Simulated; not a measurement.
# HgH5: a trial structure relaxed, part 3 of 4

Where does this trial cell of HgH5 go when cell and atoms are let free?

DFT PBE, scalar-relativistic, plane waves, PAW.

### Step 4. Full relaxation

The end of the coarse run is made exact in the group found at a tolerance of 0.06 Å and reduced to its primitive cell.

input.yaml

```yaml
crystal:
  lattice:
    - [4.0858701984, 0.0, 0.0]
    - [-2.0429350992, 3.5384673884, 0.0]
    - [0.0, 0.0, 2.8241726983]
  atoms:
    - { symbol: Hg, position: [0.0, 0.0, 0.0] }
    - { symbol: H, position: [0.0, 0.5, 0.5] }
    - { symbol: H, position: [0.3333333333, 0.6666666667, 0.0] }
    - { symbol: H, position: [0.6666666667, 0.3333333333, 0.0] }
    - { symbol: H, position: [0.5, 0.0, 0.5] }
    - { symbol: H, position: [0.5, 0.5, 0.5] }
basis:
  ecutwfc: 420
kpoints:
  mp_grid: { grid: [12, 12, 14] }
hamiltonian:
  xc: pbe
scf:
  occupations: { method: gaussian, width: 0.1 }
output:
  forces: true
  stress: true
  eigenvalues: true
  write_density: true
  write_potential: true
  elf: true
  volumetric_format: npy
relax:
  adjacent_minimum: "off"
  f_tol: 0.01
  max_steps: 80
  cell: { stress_tol: 0.05 }
```

On the command line:

```
dft run input.yaml --threads 1 --pin off --max-ram 2048MiB --backend cpu --events-out ev --progress --plain --runs-dir out
```

The log of the run:

```text
Warning: RAYON_NUM_THREADS=1 ignored (pool sized by the plan → 1); use --threads N
Engine: dft, aarch64-unknown-linux-gnu
Pseudopotentials: kind: paw
Pseudopotential: Hg, paw, valence charge 20, recommended cutoff 420 eV (normal), Hg.paw
Pseudopotential: H, paw, valence charge 1, recommended cutoff 420 eV (normal), H.paw
Functional definition: PBE
  parameter kappa = 0.804
  parameter beta = 0.06672455060314922
  exchange = pbe_x(kappa = kappa, mu = beta*pi^2/3)
  correlation = pbe_c(beta = beta)
Crystal: 6 atoms, lattice volume = 40.831 Å³
Basis set: ecut = 420 eV, 801 PW (Γ), exchange–correlation on 60×60×40 points (8 copies of the dense FFT grid, shifted against one another)
Bands: 19, of which v1, the nominal top of the filled ones, is band 13 counted from 1 (12 counted from 0)
Symmetry: 24 space group operations
Space group: P6/mmm (ITA 191), of the structure as read, at distance tolerance 3.4e-5 Å
k-points: 152 of 2016
Non-local potential: Hg, projectors of the file, l = 0: 3, l = 1: 2, l = 2: 2, l = 3: 1
Non-local potential: H, projectors of the file, l = 0: 2, l = 1: 1
PAW form: soft (Blöchl's): semilocal exchange-correlation on the pseudo side does not see the compensation charge
PAW one-centre angular grid: Hg, 590 points (default); XC on 64 Gauss nodes
PAW one-centre angular grid: H, 110 points (default); XC on 64 Gauss nodes
Initial density: superposition of atomic densities (neutral atoms: chi_scale 0, normalization atom), corrected by the library's trained network
Initial wavefunctions: pseudopotential atomic-orbital guess
Functional: x = pbe(κ = 0.804, μ = 0.2195149727645171), c = pbe(β = 0.06672455060314922)
SCF iter   1: F=—  HF=-13885.057793 eV  |F-HF|=—  |Δ(HF+E_count)|=         —  Δρ=4.48e-3  dr2=1.43e-2  ethr=1.77e-3  ⟨swp⟩=5.2  Hψ=12308  notcnv=0  defer=1
preconditioner: auto → none  [metal: Δε(μ)=0.018 eV  Ē_g=12.698 eV  σ=0.100 eV  W_gap=0.10  n_scr=8 (ndim 8)  ℏωp=24.0 eV  f_vac=0.000  D(μ)=1.43/eV (n_scr^D=8)  sad-step TF]
SCF iter   2: F=—  HF=-13885.059093 eV  |F-HF|=—  |Δ(HF+E_count)|=   1.30e-3  Δρ=3.20e-3  dr2=7.29e-3  ethr=5.70e-5  ⟨swp⟩=1.1  Hψ=4124  notcnv=0  defer=3
SCF iter   3: F=—  HF=-13885.058002 eV  |F-HF|=—  |Δ(HF+E_count)|=   1.09e-3  Δρ=7.30e-4  dr2=2.97e-4  ethr=2.92e-5  ⟨swp⟩=1.7  Hψ=3155  notcnv=0  defer=3
SCF iter   4: F=—  HF=-13885.057973 eV  |F-HF|=—  |Δ(HF+E_count)|=   2.89e-5  Δρ=2.11e-4  dr2=1.34e-5  ethr=1.19e-6  ⟨swp⟩=2.1  Hψ=3666  notcnv=0  defer=3
SCF iter   5: F=—  HF=-13885.057983 eV  |F-HF|=—  |Δ(HF+E_count)|=   1.02e-5  Δρ=3.67e-5  dr2=4.25e-7  ethr=5.37e-8  ⟨swp⟩=2.5  Hψ=4492  notcnv=0  defer=3
SCF iter   6: F=-13885.057983 eV  HF=-13885.057983 eV  |F-HF|=6.50e-9  |Δ(HF+E_count)|=   5.02e-8  Δρ=8.71e-6  dr2=2.65e-8  ethr=4.00e-10  ⟨swp⟩=10.6  Hψ=16640  notcnv=0
SCF 1 converged in 6 iterations: F = -13885.057983 eV  dr2 = 2.65e-8
relax step   1: F+E_penalty+E_count = -13885.05798346 eV  Δ(F+E_penalty+E_count) = +0.000e0 eV  max|allowed force component| = 2.168e-19 eV/Å  Δτ_max = 0.0000 Å  P = -0.092 GPa  Ω = 40.831 Å³  (6 SCF iters, dr2 threshold 1.00e-7 eV, accepted)
Crystal: 6 atoms, lattice volume = 40.821 Å³
Initial density: handed on by an earlier stage of this run
Initial wavefunctions: those handed on with the density
iter 1 solved again at ethr=9.06e-8 eV; its pass at ethr=3.10e-3 eV (dr2=2.27e-5 eV) is discarded
SCF iter   1: F=—  HF=-13885.060460 eV  |F-HF|=—  |Δ(HF+E_count)|=         —  Δρ=3.46e-4  dr2=2.33e-5  ethr=9.06e-8  ⟨swp⟩=2.9  Hψ=18216  notcnv=0
preconditioner: auto → none  [metal: Δε(μ)=0.012 eV  Ē_g=12.767 eV  σ=0.100 eV  W_gap=0.07  n_scr=8 (ndim 8)  ℏωp=24.0 eV  f_vac=0.000  D(μ)=1.47/eV (n_scr^D=8)]
SCF iter   2: F=—  HF=-13885.060462 eV  |F-HF|=—  |Δ(HF+E_count)|=   2.54e-6  Δρ=1.52e-4  dr2=3.55e-6  ethr=9.06e-8  ⟨swp⟩=2.2  Hψ=4609  notcnv=0
iter 3 did not close the SCF: its close was put off for the readings that it lacked (scf_convergence_deferred on its scf_iter line)
SCF iter   3: F=-13885.060464 eV  HF=-13885.060464 eV  |F-HF|=2.49e-8  |Δ(HF+E_count)|=   1.96e-6  Δρ=2.88e-5  dr2=1.79e-7  ethr=1.42e-8  ⟨swp⟩=2.7  Hψ=4668  notcnv=0
iter 4 did not close the SCF: its close was put off for the readings that it lacked (scf_convergence_deferred on its scf_iter line)
SCF iter   4: F=-13885.060464 eV  HF=-13885.060464 eV  |F-HF|=1.52e-9  |Δ(HF+E_count)|=   8.20e-8  Δρ=6.18e-6  dr2=8.98e-9  ethr=7.18e-10  ⟨swp⟩=2.1  Hψ=4157  notcnv=0
iter 5 did not close the SCF: its close was put off for the readings that it lacked (scf_convergence_deferred on its scf_iter line)
SCF iter   5: F=-13885.060464 eV  HF=-13885.060464 eV  |F-HF|=7.28e-11  |Δ(HF+E_count)|=   4.25e-9  Δρ=7.24e-7  dr2=8.56e-11  ethr=3.59e-11  ⟨swp⟩=2.3  Hψ=4180  notcnv=0
SCF iter   6: F=-13885.060464 eV  HF=-13885.060464 eV  |F-HF|=1.82e-12  |Δ(HF+E_count)|=  8.37e-11  Δρ=1.08e-7  dr2=2.08e-12  ethr=1.00e-12  ⟨swp⟩=4.0  Hψ=11578  notcnv=0
SCF 2 converged in 6 iterations: F = -13885.060464 eV  dr2 = 2.08e-12
relax step   2: F+E_penalty+E_count = -13885.06046417 eV  Δ(F+E_penalty+E_count) = -2.481e-3 eV  max|allowed force component| = 1.865e-19 eV/Å  Δτ_max = 0.0000 Å  P = +0.103 GPa  Ω = 40.821 Å³  energy of the carried Pulay correction = -3.487e-6 eV  (6 SCF iters, dr2 threshold 6.00e-7 eV, accepted)
Crystal: 6 atoms, lattice volume = 42.096 Å³
Basis set: ecut = 420 eV, 819 PW (Γ), exchange–correlation on 60×60×40 points (8 copies of the dense FFT grid, shifted against one another)
iter 1 solved again at ethr=3.16e-5 eV; its pass at ethr=3.10e-3 eV (dr2=7.90e-3 eV) is discarded
SCF iter   1: F=—  HF=-13885.033784 eV  |F-HF|=—  |Δ(HF+E_count)|=         —  Δρ=3.58e-3  dr2=8.02e-3  ethr=3.16e-5  ⟨swp⟩=1.1  Hψ=18852  notcnv=0
preconditioner: auto → none  [metal: Δε(μ)=0.025 eV  Ē_g=12.755 eV  σ=0.100 eV  W_gap=0.14  n_scr=8 (ndim 8)  ℏωp=23.6 eV  f_vac=0.000  D(μ)=1.39/eV (n_scr^D=8)]
SCF iter   2: F=—  HF=-13885.031699 eV  |F-HF|=—  |Δ(HF+E_count)|=   2.09e-3  Δρ=1.16e-3  dr2=3.35e-4  ethr=3.16e-5  ⟨swp⟩=2.3  Hψ=3770  notcnv=0
SCF iter   3: F=—  HF=-13885.031669 eV  |F-HF|=—  |Δ(HF+E_count)|=   3.00e-5  Δρ=3.95e-4  dr2=3.31e-5  ethr=1.34e-6  ⟨swp⟩=2.0  Hψ=4612  notcnv=0
SCF iter   4: F=—  HF=-13885.031680 eV  |F-HF|=—  |Δ(HF+E_count)|=   1.09e-5  Δρ=8.97e-5  dr2=1.55e-6  ethr=1.32e-7  ⟨swp⟩=2.5  Hψ=4155  notcnv=0
iter 5 did not close the SCF: its close was put off for the readings that it lacked (scf_convergence_deferred on its scf_iter line)
SCF iter   5: F=-13885.031681 eV  HF=-13885.031681 eV  |F-HF|=4.75e-9  |Δ(HF+E_count)|=   9.70e-7  Δρ=1.36e-5  dr2=4.25e-8  ethr=6.20e-9  ⟨swp⟩=2.4  Hψ=4141  notcnv=0
SCF iter   6: F=-13885.031681 eV  HF=-13885.031681 eV  |F-HF|=1.28e-9  |Δ(HF+E_count)|=   1.24e-8  Δρ=3.95e-6  dr2=3.18e-9  ethr=1.70e-10  ⟨swp⟩=4.1  Hψ=14098  notcnv=0
SCF 3 converged in 6 iterations: F = -13885.031681 eV  dr2 = 3.18e-9
relax step   3: F+E_penalty+E_count = -13885.03168055 eV  Δ(F+E_penalty+E_count) = +2.878e-2 eV  max|allowed force component| = 2.831e-19 eV/Å  Δτ_max = 0.0000 Å  P = -0.335 GPa  Ω = 42.096 Å³  energy of the carried Pulay correction = -1.718e-3 eV  (6 SCF iters, dr2 threshold 6.00e-7 eV, rejected (line search))
[... 12 lines left out ...]
relax step   4: F+E_penalty+E_count = -13885.03657523 eV  Δ(F+E_penalty+E_count) = +2.389e-2 eV  max|allowed force component| = 3.614e-20 eV/Å  Δτ_max = 0.0000 Å  P = -3.558 GPa  Ω = 43.042 Å³  energy of the carried Pulay correction = -2.786e-3 eV  (7 SCF iters, rejected (line search))
[... 12 lines left out ...]
relax step   5: F+E_penalty+E_count = -13885.06284207 eV  Δ(F+E_penalty+E_count) = -2.378e-3 eV  max|allowed force component| = 9.035e-20 eV/Å  Δτ_max = 0.0000 Å  P = +0.062 GPa  Ω = 40.996 Å³  energy of the carried Pulay correction = -2.510e-4 eV  (7 SCF iters, accepted)
[... 12 lines left out ...]
relax step   6: F+E_penalty+E_count = -13885.06236016 eV  Δ(F+E_penalty+E_count) = +4.819e-4 eV  max|allowed force component| = 2.168e-19 eV/Å  Δτ_max = 0.0000 Å  P = -0.380 GPa  Ω = 41.199 Å³  energy of the carried Pulay correction = -5.054e-4 eV  (6 SCF iters, rejected (line search))
[... 10 lines left out ...]
relax step   7: F+E_penalty+E_count = -13885.06285195 eV  Δ(F+E_penalty+E_count) = -9.877e-6 eV  max|allowed force component| = 3.614e-20 eV/Å  Δτ_max = 0.0000 Å  P = +0.023 GPa  Ω = 40.995 Å³  energy of the carried Pulay correction = -2.461e-4 eV  (6 SCF iters, accepted)
[... 13 lines left out ...]
relax step   8: F+E_penalty+E_count = -13885.06284169 eV  Δ(F+E_penalty+E_count) = +1.026e-5 eV  max|allowed force component| = 1.521e-19 eV/Å  Δτ_max = 0.0000 Å  P = +0.001 GPa  Ω = 41.016 Å³  energy of the carried Pulay correction = -2.754e-4 eV  (6 SCF iters, accepted)
Initial wavefunctions: pseudopotential atomic-orbital guess (no wavefunctions were taken with the density)
iter 1 solved again at ethr=2.44e-8 eV; its pass at ethr=3.10e-3 eV (dr2=6.11e-6 eV) is discarded
SCF iter   1: F=—  HF=-13885.063177 eV  |F-HF|=—  |Δ(HF+E_count)|=         —  Δρ=1.52e-4  dr2=3.86e-7  ethr=2.44e-8  ⟨swp⟩=3.0  Hψ=20045  notcnv=0
preconditioner: auto → none  [metal: Δε(μ)=0.010 eV  Ē_g=12.763 eV  σ=0.100 eV  W_gap=0.06  n_scr=8 (ndim 8)  ℏωp=23.9 eV  f_vac=0.000  D(μ)=1.25/eV (n_scr^D=8)]
SCF iter   2: F=—  HF=-13885.063201 eV  |F-HF|=—  |Δ(HF+E_count)|=   2.48e-5  Δρ=7.64e-5  dr2=9.47e-8  ethr=1.55e-9  ⟨swp⟩=2.1  Hψ=3893  notcnv=0
SCF iter   3: F=—  HF=-13885.063210 eV  |F-HF|=—  |Δ(HF+E_count)|=   8.22e-6  Δρ=1.35e-6  dr2=1.73e-10  ethr=3.79e-10  ⟨swp⟩=2.0  Hψ=4185  notcnv=0
iter 4 did not close the SCF: its close was put off for the readings that it lacked (scf_convergence_deferred on its scf_iter line)
SCF iter   4: F=-13885.063210 eV  HF=-13885.063210 eV  |F-HF|=1.64e-11  |Δ(HF+E_count)|=   1.34e-9  Δρ=2.96e-7  dr2=1.94e-11  ethr=1.00e-12  ⟨swp⟩=2.0  Hψ=4759  notcnv=0
iter 5 did not close the SCF: its close was put off for the readings that it lacked (scf_convergence_deferred on its scf_iter line)
SCF iter   5: F=-13885.063210 eV  HF=-13885.063210 eV  |F-HF|=3.64e-12  |Δ(HF+E_count)|=  2.00e-11  Δρ=8.01e-8  dr2=2.06e-12  ethr=1.00e-12  ⟨swp⟩=1.0  Hψ=2888  notcnv=0
iter 6 did not close the SCF: its close was put off for the readings that it lacked (scf_convergence_deferred on its scf_iter line)
SCF iter   6: F=-13885.063210 eV  HF=-13885.063210 eV  |F-HF|=0.00e0  |Δ(HF+E_count)|=  1.82e-12  Δρ=1.13e-8  dr2=1.92e-14  ethr=1.00e-12  ⟨swp⟩=1.0  Hψ=2888  notcnv=0
iter 7 did not close the SCF: its close was put off for the readings that it lacked (scf_convergence_deferred on its scf_iter line)
SCF iter   7: F=-13885.063210 eV  HF=-13885.063210 eV  |F-HF|=1.82e-12  |Δ(HF+E_count)|=  7.28e-12  Δρ=2.19e-9  dr2=8.58e-16  ethr=1.00e-12  ⟨swp⟩=1.0  Hψ=2888  notcnv=0
SCF iter   8: F=-13885.063210 eV  HF=-13885.063210 eV  |F-HF|=0.00e0  |Δ(HF+E_count)|=  3.64e-12  Δρ=6.02e-10  dr2=8.81e-17  ethr=1.00e-12  ⟨swp⟩=2.0  Hψ=7397  notcnv=0
SCF 9 converged in 8 iterations: F = -13885.063210 eV  dr2 = 8.81e-17
relax step   9: F+E_penalty+E_count = -13885.06320957 eV  Δ(F+E_penalty+E_count) = -3.679e-4 eV  max|allowed force component| = 1.702e-19 eV/Å  Δτ_max = 0.0000 Å  P = +0.009 GPa  Ω = 41.016 Å³  stress off target by 2.20e-2 GPa  SCF on the basis re-selected at this cell (its energy is not comparable with the rows above)  (8 SCF iters)
basis re-selected at this cell: Δ(F+E_penalty+E_count) = -3.679e-4 eV, ΔP = +0.009 GPa vs the last step (what re-selecting the basis moved, of the pressure what is left beyond the Pulay correction that the steps carried, after the strain that the cell walked since its last selection, with what the two solves' SCF thresholds leave and, on support functions, any second-order correction that the steps lacked; it is no measure of the basis error at this ecutwfc). This SCF's stress stands 2.20e-2 GPa from its target on what of the cell is left free (relax.cell.stress_tol is 5.00e-2 GPa) and its largest allowed force component is 1.70e-19 eV/Å (relax.f_tol is 1.00e-2 eV/Å): within both
SCF converged after 8 iterations
Free energy (F): -13885.063210 eV
Harris-Foulkes:  -13885.063210 eV  (|F-HF|=0.00e0)
Internal energy: -13885.056970 eV  (E = F + TS)
E sigma→0 (E₀):  -13885.060090 eV
Entropy (-TS):   -0.006240 eV (-1.040 meV/atom)
Fermi energy:    9.510823 eV
--- Per-component energies (eV) ---
  E_band       = -475.872425
  E_kinetic    = 661.426158
  E_local      = -3151.695510  (includes V_loc(G=0)·N_el)
  E_nonlocal   = 78.551961
  E_hartree    = 1347.133920
  E_xc         = -261.416955
  E_vxc        = -315.692277  (∫ρ·V_xc dr)
  E_paw        = -9945.933910  (= ΣΔE_a)
  E_vpaw       = -442.727161  (= ΣTr[D̂ρ^β])
  E_aug_tail   = -0.003435  (compensation charges beyond the density's cutoff)
  E_ewald      = -2613.119198
  E_smearing   = -0.006240  (= −TS)
  E_closure    = -0.000000  (closes the sum)
  Σ components = -13885.063210   (vs F -13885.063210, Δ=0.00e0)
--- Forces (eV/Å), atoms counted from 1 ---
  atom   1  Hg    -0.00000000     0.00000000     0.00000000
  atom   2  H      0.00000000     0.00000000     0.00000000
  atom   3  H      0.00000000    -0.00000000    -0.00000000
  atom   4  H     -0.00000000     0.00000000     0.00000000
  atom   5  H      0.00000000     0.00000000     0.00000000
  atom   6  H      0.00000000    -0.00000000     0.00000000
  max |Σ_I F_I| component: 9.04e-21 eV/Å
--- Stress (GPa, compression-positive) ---
        0.022040      -0.000000       0.000000
       -0.000000       0.022040       0.000000
        0.000000       0.000000      -0.016624
  P = ⅓ Tr σ = 0.0092 GPa (0.092 kbar)
--- Band table (eV; the first three rows and the last of 152) ---
  k-point 0: bands = ["-105.5180", "-53.9958", "-53.9497", "-53.9497", "-2.2154", "0.6965", "1.9705", "1.9705", "3.2862", "3.2862", "7.7718", "9.7915", "9.7915", "11.3035", "12.7268", "12.7268", "14.5943", "20.2670", "26.7958"]
  k-point 1: bands = ["-105.5177", "-54.0024", "-53.9491", "-53.9491", "-2.1081", "0.8123", "1.9990", "1.9990", "3.1929", "3.1929", "7.8419", "9.8054", "9.8054", "11.3303", "12.9210", "12.9210", "13.8194", "21.0567", "25.8022"]
  k-point 2: bands = ["-105.5171", "-54.0208", "-53.9476", "-53.9476", "-1.7923", "1.1476", "2.0800", "2.0800", "2.9449", "2.9449", "8.0471", "9.8455", "9.8455", "11.2752", "12.3882", "13.4710", "13.4710", "22.4661", "23.9658"]
  k-point 151: bands = ["-105.5130", "-54.1279", "-53.9390", "-53.9390", "1.1104", "1.1104", "2.4338", "2.4338", "3.4739", "6.8588", "6.8588", "7.3529", "7.3529", "7.6905", "9.8621", "14.3384", "19.4799", "19.4799", "22.4619"]
--- Relaxed structure (8 steps of the walk, 5 accepted, 1 SCFs on fresh bases) ---
  F+E_penalty+E_count = -13885.06320957 eV   max|allowed force component| = 1.702e-19 eV/Å   (the final SCF, on the basis selected at the relaxed cell)
  cell:  # Å, volume = 41.0165 Å³
    - [4.135924677582466, -4.2847878013953296e-35, 0.0]
    - [-2.067962338791233, 3.581815838925379, 0.0]
    - [0.0, 0.0, 2.7687406357022257]
  atoms:
    - { symbol: Hg, position: [-6.1420897966105205e-37, -1.2284179593221041e-36, 0.0] }
    - { symbol: H, position: [0.0, 0.5, 0.5000000000000001] }
    - { symbol: H, position: [0.3333333333333333, 0.6666666666666667, 0.0] }
    - { symbol: H, position: [0.6666666666666666, 0.3333333333333333, 0.0] }
    - { symbol: H, position: [0.5, 1.606392716036603e-36, 0.5000000000000001] }
    - { symbol: H, position: [0.5, 0.5, 0.5000000000000001] }
```

It took 55 s on 1 thread of Arm Neoverse V1, shared host; peak memory 0.39 GiB.

Step by step:

```csv
step,E - E(step 1) (eV/cell),largest force component (eV/Å),pressure (GPa),volume (Å³)
1,0.0000,0.0000,-0.09,40.83
2,-0.0025,0.0000,0.10,40.82
3,0.0263,0.0000,-0.33,42.10
4,0.0214,0.0000,-3.56,43.04
5,-0.0049,0.0000,0.06,41.00
6,-0.0044,0.0000,-0.38,41.20
7,-0.0049,0.0000,0.02,40.99
8,-0.0049,0.0000,0.00,41.02
9,-0.0052,0.0000,0.01,41.02
```

Step 1 is the start. Step 9 repeats the geometry before it on a plane-wave basis chosen anew for that cell, so its energy need not be comparable with the rows above. Steps 3, 4, 6 were tried and not accepted.

|  | before | after | change |
| --- | --- | --- | --- |
| a (Å) | 4.086 | 4.136 | +1.2 % |
| b (Å) | 4.086 | 4.136 | +1.2 % |
| c (Å) | 2.824 | 2.769 | -2.0 % |
| volume (Å³/atom) | 6.81 | 6.84 | +0.5 % |
| shortest distance (Å) | 1.840 | 1.828 | -0.6 % |
| space group (0.01 Å) | P6/mmm | P6/mmm | same |

Forces and stress were held to the start's 24 operations: a distortion of lower symmetry was not tested.

Density in a lattice plane of the grid's cell (edges 4.14 and 4.14 Å, at 0.000 of the third edge), which holds Hg and H.

Ten even steps from ' ' (0.12 e/Å³) to '@' (17.41 e/Å³):
```
%%##==::..                            ..--++##%%
++==::..                              ..--==****
--::..                                ..::--==--
..                                    ......::..
                                                
                                                
                                                
                                                
                                                
                                                
                                                
                                                
                                                
                                                
                                                
....::......                                    
----==--::..                                ..::
++****==--..                              ..::==
%%%%##++--..                            ..::==##
@@%%**==::..                          ..::==**%%
```
Columns run along the first of these edges and rows up along the second, over one cell in 24 and 20 even steps from the bottom left corner. Atoms in the plane (fractional): Hg at (1.00, 1.00), H at (0.33, 0.67), H at (0.67, 0.33).

ELF in the same plane.

Values, 12 rows by 12 columns:
```
0.61 0.51 0.38 0.22 0.17 0.24 0.24 0.17 0.21 0.38 0.51 0.59
0.48 0.38 0.24 0.23 0.52 0.70 0.49 0.21 0.22 0.38 0.48 0.51
0.32 0.22 0.23 0.62 0.96 0.96 0.63 0.21 0.21 0.31 0.38 0.38
0.17 0.17 0.52 0.96 1.00 0.96 0.52 0.17 0.17 0.21 0.22 0.21
0.13 0.24 0.70 0.96 0.96 0.69 0.26 0.14 0.17 0.21 0.21 0.17
0.13 0.24 0.49 0.63 0.52 0.26 0.15 0.26 0.52 0.63 0.49 0.24
0.13 0.17 0.21 0.21 0.17 0.14 0.26 0.69 0.96 0.96 0.70 0.24
0.17 0.21 0.22 0.21 0.17 0.17 0.52 0.96 1.00 0.96 0.52 0.17
0.32 0.38 0.38 0.31 0.21 0.21 0.63 0.96 0.96 0.62 0.23 0.22
0.48 0.51 0.48 0.38 0.22 0.21 0.49 0.70 0.52 0.23 0.24 0.38
0.61 0.59 0.51 0.38 0.21 0.17 0.24 0.24 0.17 0.22 0.38 0.51
0.79 0.61 0.48 0.32 0.17 0.13 0.13 0.13 0.17 0.32 0.48 0.61
```
Columns run along the first of these edges and rows up along the second, over one cell in 12 and 12 even steps from the bottom left corner. Atoms in the plane (fractional): Hg at (1.00, 1.00), H at (0.33, 0.67), H at (0.67, 0.33).

Both are smooth fields of the valence electrons: close to the nuclei they are not physical.

The highest ELF values outside the cores: 1.00 at H.

(Continued in part 4 of 4.)
